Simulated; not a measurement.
**C3H7NOSi: one molecule under many settings**

How do the results and run time of C3H7NOSi respond when the settings are drawn wide?

Program: an electronic-structure code, Gaussian basis. Level of theory: the settings change from run to run. These are calculated values, not measurements.

## 1. The molecule

An earlier PBE0-D4 in a triple-zeta def2 set relaxation fixed the geometry.

SMILES `C/C=C1\N[SiH2]O1`, 13 atoms, charge 0, spin multiplicity 1.

Atoms are counted from 1 here; the program's logs count them from 0.

Bond lengths: C1–C2 1.491 Å, C1–H7 1.094 Å, C1–H8 1.093 Å, C1–H9 1.095 Å, C2–C3 1.326 Å, C2–H10 1.083 Å, C3–N4 1.406 Å, C3–O6 1.392 Å, N4–Si5 1.722 Å, N4–H11 1.002 Å, Si5–O6 1.679 Å, Si5–H12 1.482 Å, Si5–H13 1.485 Å. Angles: C2–C1–H7 111.4°, C2–C1–H8 111.9°, C2–C1–H9 112.2°, H7–C1–H8 106.8°, H7–C1–H9 106.9°, H8–C1–H9 107.4°, C1–C2–C3 124.1°, C1–C2–H10 119.5°, C3–C2–H10 116.4°, C2–C3–N4 132.9°, C2–C3–O6 125.5°, N4–C3–O6 101.7°, C3–N4–Si5 88.3°, C3–N4–H11 123.0°, Si5–N4–H11 141.7°, N4–Si5–O6 79.3°, N4–Si5–H12 117.7°, N4–Si5–H13 118.1° and more.

## 2. r2SCANh/def2-mTZVPP

Set apart from the defaults: unrestricted orbitals.

in.yaml reads:

```yaml
crystal:
  periodic: [false, false, false]
  atoms:
    - {symbol: C, position_ang: [-0.268500, -1.879189, 1.057092]}
    - {symbol: C, position_ang: [0.356877, -0.526717, 1.115991]}
    - {symbol: C, position_ang: [0.296651, 0.362412, 0.134356]}
    - {symbol: N, position_ang: [-0.310159, 0.347863, -1.134143]}
    - {symbol: Si, position_ang: [0.192878, 1.981744, -1.336515]}
    - {symbol: O, position_ang: [0.888337, 1.621861, 0.148591]}
    - {symbol: H, position_ang: [0.458906, -2.665749, 1.280598]}
    - {symbol: H, position_ang: [-0.675726, -2.096591, 0.066446]}
    - {symbol: H, position_ang: [-1.086162, -1.988119, 1.777958]}
    - {symbol: H, position_ang: [0.899924, -0.227543, 2.004265]}
    - {symbol: H, position_ang: [-1.048553, -0.283861, -1.378728]}
    - {symbol: H, position_ang: [1.160700, 2.276230, -2.419076]}
    - {symbol: H, position_ang: [-0.844775, 3.042958, -1.302235]}
basis:
  gaussian: {orbitals: def2-mTZVPP}
magnetization: {spin_polarized: true, initial_magnetization: 0}
hamiltonian: {xc: {name: r2SCANh}}
```

On the command line:

```sh
$ dft run in.yaml --threads 4 --pin off --events-out ev --progress --plain --max-ram 10444MiB
```

Output:

```text
Functional definition: r2SCANh
  name "r2SCANh"
  cite "Bursch, Neugebauer, Ehlert & Grimme, J. Chem. Phys. 156, 134105 (2022) doi:10.1063/5.0086040"
  cite "Furness, Kaplan, Ning, Perdew & Sun, J. Phys. Chem. Lett. 11, 8208 (2020) doi:10.1021/acs.jpclett.0c02405"
  cite "Furness, Kaplan, Ning, Perdew & Sun, J. Phys. Chem. Lett. 11, 9248 (2020) doi:10.1021/acs.jpclett.0c03077"
  parent r2scan
  parameter a = 0.1
  parameter k0 = 0.174
  parameter k1 = 0.065
  parameter a1 = 4.9479
  exchange = (1 - a)*r2scan_x(k0 = k0, k1 = k1, a1 = a1) + a*exact_x
  correlation = r2scan_c
1507 factors; their error is unknown
mean field evaluation 1: about -14625.8628 eV, gradient 5.4e1 eV
mean field evaluation 2: about -14613.9477 eV, gradient 7.3e1 eV
mean field evaluation 4: about -14637.4840 eV, gradient 5.1e0 eV
mean field evaluation 8: about -14637.5904 eV, gradient 1.5e-1 eV
mean field evaluation 16: about -14637.5967 eV, gradient 2.1e-4 eV
mean field -14637.59670980 eV, -537.9217573658 hartree, gradient 5.5e-5 eV, S^2 0.000000; 0 other end points of the search recorded, 0 dependent functions left out
reference -14637.59672262 eV, -537.9217578368 hartree; 27, 27 occupied and 140, 140 virtual orbitals, 1507 factors
Total energy: -14637.59672262 eV, -537.9217578368 hartree
```

Wall time 7.5 s (4 threads of Arm Neoverse V1, shared host); peak memory 0.64 GiB.

⟨S²⟩ 0.000.

## 3. HSE06/x2c-TZVPPall

Options: atoms shaken by 0.15 Å.

in.yaml reads:

```yaml
crystal:
  periodic: [false, false, false]
  atoms:
    - {symbol: C, position_ang: [-0.047848, -1.822719, 1.211994]}
    - {symbol: C, position_ang: [0.685405, -0.636559, 1.347027]}
    - {symbol: C, position_ang: [0.332506, 0.332479, 0.452164]}
    - {symbol: N, position_ang: [0.041279, 0.293855, -1.016992]}
    - {symbol: Si, position_ang: [0.228040, 1.910682, -1.458111]}
    - {symbol: O, position_ang: [0.884630, 1.354468, 0.302889]}
    - {symbol: H, position_ang: [0.408852, -2.601972, 1.139665]}
    - {symbol: H, position_ang: [-0.591516, -2.211602, -0.009483]}
    - {symbol: H, position_ang: [-1.054301, -1.836227, 1.801227]}
    - {symbol: H, position_ang: [1.151310, -0.291004, 2.221614]}
    - {symbol: H, position_ang: [-1.099638, -0.273310, -1.162865]}
    - {symbol: H, position_ang: [1.055890, 2.155247, -2.481025]}
    - {symbol: H, position_ang: [-1.276885, 2.841909, -1.159038]}
basis:
  gaussian: {orbitals: x2c-TZVPPall}
hamiltonian: {xc: {name: HSE06}}
```

Launched as before.

Output, cut to the lines that bear on the results:

```text
Functional definition: HSE06
  name "HSE06"
  cite "Heyd, Scuseria & Ernzerhof, J. Chem. Phys. 118, 8207 (2003) doi:10.1063/1.1564060"
  cite "Krukau, Vydrov, Izmaylov & Scuseria, J. Chem. Phys. 125, 224106 (2006) doi:10.1063/1.2404663"
  cite "Heyd & Scuseria, J. Chem. Phys. 120, 7274 (2004) doi:10.1063/1.1668634"
  cite "Ernzerhof & Perdew, J. Chem. Phys. 109, 3313 (1998) doi:10.1063/1.476928"
  cite "Perdew, Burke & Ernzerhof, Phys. Rev. Lett. 77, 3865 (1996) doi:10.1103/PhysRevLett.77.3865"
  parent pbe
[...]
  # The whole range is PBE's own exchange, as in plane waves. The composition of these papers is wPBEh.
[...]
1561 factors; their error is unknown
131 factors; integrals over basis functions are off by at most 5.1e-7 eV
[...]
mean field -14643.44730185 eV, -538.1367626579 hartree, gradient 3.9e-5 eV, S^2 0.000000; 0 other end points of the search recorded, 0 dependent functions left out
reference -14643.44735109 eV, -538.1367644674 hartree; 27, 27 occupied and 268, 268 virtual orbitals, 1561 factors
Total energy: -14643.44735109 eV, -538.1367644674 hartree
Relativity: scalar
```

It took 4.6 s on 4 threads of Arm Neoverse V1, shared host; peak memory 0.71 GiB.

## 4. PBE0/6-31G

This run has atoms shaken by 0.08 Å, D3(BJ) dispersion, high accuracy.

in.yaml reads:

```yaml
crystal:
  periodic: [false, false, false]
  atoms:
    - {symbol: C, position_ang: [-0.012121, -1.866557, 1.090642]}
    - {symbol: C, position_ang: [0.370323, -0.624904, 1.030772]}
    - {symbol: C, position_ang: [0.412386, 0.367641, 0.189006]}
    - {symbol: N, position_ang: [-0.451171, 0.285270, -1.180009]}
    - {symbol: Si, position_ang: [0.147243, 1.983465, -1.148748]}
    - {symbol: O, position_ang: [1.011656, 1.686535, 0.273842]}
    - {symbol: H, position_ang: [0.420482, -2.739995, 1.330622]}
    - {symbol: H, position_ang: [-0.662007, -2.137516, 0.182831]}
    - {symbol: H, position_ang: [-1.055700, -2.009309, 1.749462]}
    - {symbol: H, position_ang: [0.900682, -0.225312, 1.932623]}
    - {symbol: H, position_ang: [-1.057326, -0.298093, -1.378612]}
    - {symbol: H, position_ang: [1.105355, 2.365072, -2.531140]}
    - {symbol: H, position_ang: [-0.864673, 3.020666, -1.360633]}
basis:
  gaussian: {orbitals: 6-31G}
hamiltonian: {xc: {name: PBE0}, dispersion: d3bj}
accuracy: high
output: {forces: true}
```

Same command.

Output, cut to the lines that bear on the results:

```text
Functional definition: PBE0
  name "PBE0"
  cite "Adamo & Barone, J. Chem. Phys. 110, 6158 (1999) doi:10.1063/1.478522"
  cite "Perdew, Burke & Ernzerhof, Phys. Rev. Lett. 77, 3865 (1996) doi:10.1103/PhysRevLett.77.3865"
  parent pbe
[...]
1909 factors; integrals over basis functions are off by at most 3.8e-9 eV
[...]
mean field -14620.17814485 eV, -537.2816369106 hartree, gradient 6.4e-8 eV, S^2 0.000000; 0 other end points of the search recorded, 0 dependent functions left out
[...]
reference -14620.17814755 eV, -537.2816370098 hartree; 27, 27 occupied and 45, 45 virtual orbitals, 1909 factors
Total energy: -14620.42227263 eV, -537.2906084408 hartree
Atom 0 at    -0.012121    -1.866557     1.090642 Å, force   -11.061030    -6.002414    -1.682129 eV/Å
Atom 1 at     0.370323    -0.624904     1.030772 Å, force     6.019636     8.394465     3.728001 eV/Å
[...]
Atom 3 at    -0.451171     0.285270    -1.180009 Å, force    11.169797    10.541252     5.644494 eV/Å
Atom 4 at     0.147243     1.983465    -1.148748 Å, force    -0.412602     1.342286    -7.296396 eV/Å
Atom 5 at     1.011656     1.686535     0.273842 Å, force    -0.554421    -2.028391     1.069867 eV/Å
Atom 6 at     0.420482    -2.739995     1.330622 Å, force     3.084583    -2.604216     1.054279 eV/Å
Atom 7 at    -0.662007    -2.137516     0.182831 Å, force     1.351379     0.048128     0.065924 eV/Å
Atom 8 at    -1.055700    -2.009309     1.749462 Å, force     2.287721     0.643073    -0.376497 eV/Å
Atom 9 at     0.900682    -0.225312     1.932623 Å, force    -0.062812    -0.511180    -0.166527 eV/Å
Atom 10 at    -1.057326    -0.298093    -1.378612 Å, force    -7.577285    -7.279715    -2.211362 eV/Å
Atom 11 at     1.105355     2.365072    -2.531140 Å, force    -0.825708    -0.585174     2.089209 eV/Å
Atom 12 at    -0.864673     3.020666    -1.360633 Å, force    -0.635789     0.619531     0.763614 eV/Å
Dipole moment:    -0.445372    -0.180499     0.039805 e Å
```

Run time: 4 s. Hardware: 4 threads of Arm Neoverse V1, shared host; peak memory 0.28 GiB.

Largest force 16.363 eV/Å, dipole 2.32 D.

## 5. r2SCAN/def2-SVP

This run has D3(BJ) with three-body dispersion.

in.yaml reads:

```yaml
crystal:
  periodic: [false, false, false]
  atoms:
    - {symbol: C, position_ang: [-0.268500, -1.879189, 1.057092]}
    - {symbol: C, position_ang: [0.356877, -0.526717, 1.115991]}
    - {symbol: C, position_ang: [0.296651, 0.362412, 0.134356]}
    - {symbol: N, position_ang: [-0.310159, 0.347863, -1.134143]}
    - {symbol: Si, position_ang: [0.192878, 1.981744, -1.336515]}
    - {symbol: O, position_ang: [0.888337, 1.621861, 0.148591]}
    - {symbol: H, position_ang: [0.458906, -2.665749, 1.280598]}
    - {symbol: H, position_ang: [-0.675726, -2.096591, 0.066446]}
    - {symbol: H, position_ang: [-1.086162, -1.988119, 1.777958]}
    - {symbol: H, position_ang: [0.899924, -0.227543, 2.004265]}
    - {symbol: H, position_ang: [-1.048553, -0.283861, -1.378728]}
    - {symbol: H, position_ang: [1.160700, 2.276230, -2.419076]}
    - {symbol: H, position_ang: [-0.844775, 3.042958, -1.302235]}
basis:
  gaussian: {orbitals: def2-SVP}
hamiltonian: {xc: {name: r2SCAN}, dispersion: d3bjatm}
output: {forces: true}
```

Same command.

Output, cut to the lines that bear on the results:

```text
Functional definition: r2SCAN
  name "r2SCAN"
  cite "Furness, Kaplan, Ning, Perdew & Sun, J. Phys. Chem. Lett. 11, 8208 (2020) doi:10.1021/acs.jpclett.0c02405"
  cite "Furness, Kaplan, Ning, Perdew & Sun, J. Phys. Chem. Lett. 11, 9248 (2020) doi:10.1021/acs.jpclett.0c03077"
  parent r2scan
[...]
1391 factors; their error is unknown
[...]
mean field -14627.82442804 eV, -537.5626326351 hartree, gradient 1.9e-5 eV, S^2 0.000000; 0 other end points of the search recorded, 0 dependent functions left out
[...]
reference -14627.82443931 eV, -537.5626330490 hartree; 27, 27 occupied and 96, 96 virtual orbitals, 1391 factors
Total energy: -14627.90468986 eV, -537.5655822024 hartree
Atom 0 at    -0.268500    -1.879189     1.057092 Å, force     0.072669     0.164387     0.003089 eV/Å
Atom 1 at     0.356877    -0.526717     1.115991 Å, force    -0.076605    -0.526895     0.338060 eV/Å
[...]
Atom 3 at    -0.310159     0.347863    -1.134143 Å, force    -0.075973    -0.220679    -0.037611 eV/Å
Atom 4 at     0.192878     1.981744    -1.336515 Å, force    -0.097549     0.591330    -0.680933 eV/Å
Atom 5 at     0.888337     1.621861     0.148591 Å, force     0.414470     0.066873     0.670148 eV/Å
Atom 6 at     0.458906    -2.665749     1.280598 Å, force     0.187645    -0.246532     0.072691 eV/Å
Atom 7 at    -0.675726    -2.096591     0.066446 Å, force    -0.118081    -0.070695    -0.277423 eV/Å
Atom 8 at    -1.086162    -1.988119     1.777958 Å, force    -0.238339    -0.069050     0.213272 eV/Å
Atom 9 at     0.899924    -0.227543     2.004265 Å, force     0.185851     0.124169     0.291604 eV/Å
Atom 10 at    -1.048553    -0.283861    -1.378728 Å, force    -0.276391    -0.306947    -0.128419 eV/Å
Atom 11 at     1.160700     2.276230    -2.419076 Å, force     0.071713     0.036934    -0.086402 eV/Å
Atom 12 at    -0.844775     3.042958    -1.302235 Å, force    -0.084088     0.085754    -0.002740 eV/Å
Dipole moment:    -0.342632    -0.025573    -0.389654 e Å
```

Run time: 2.8 s. Hardware: 4 threads of Arm Neoverse V1, shared host.

Largest force 0.907 eV/Å, dipole 2.50 D.

(Part 1 of 2 ends here.)
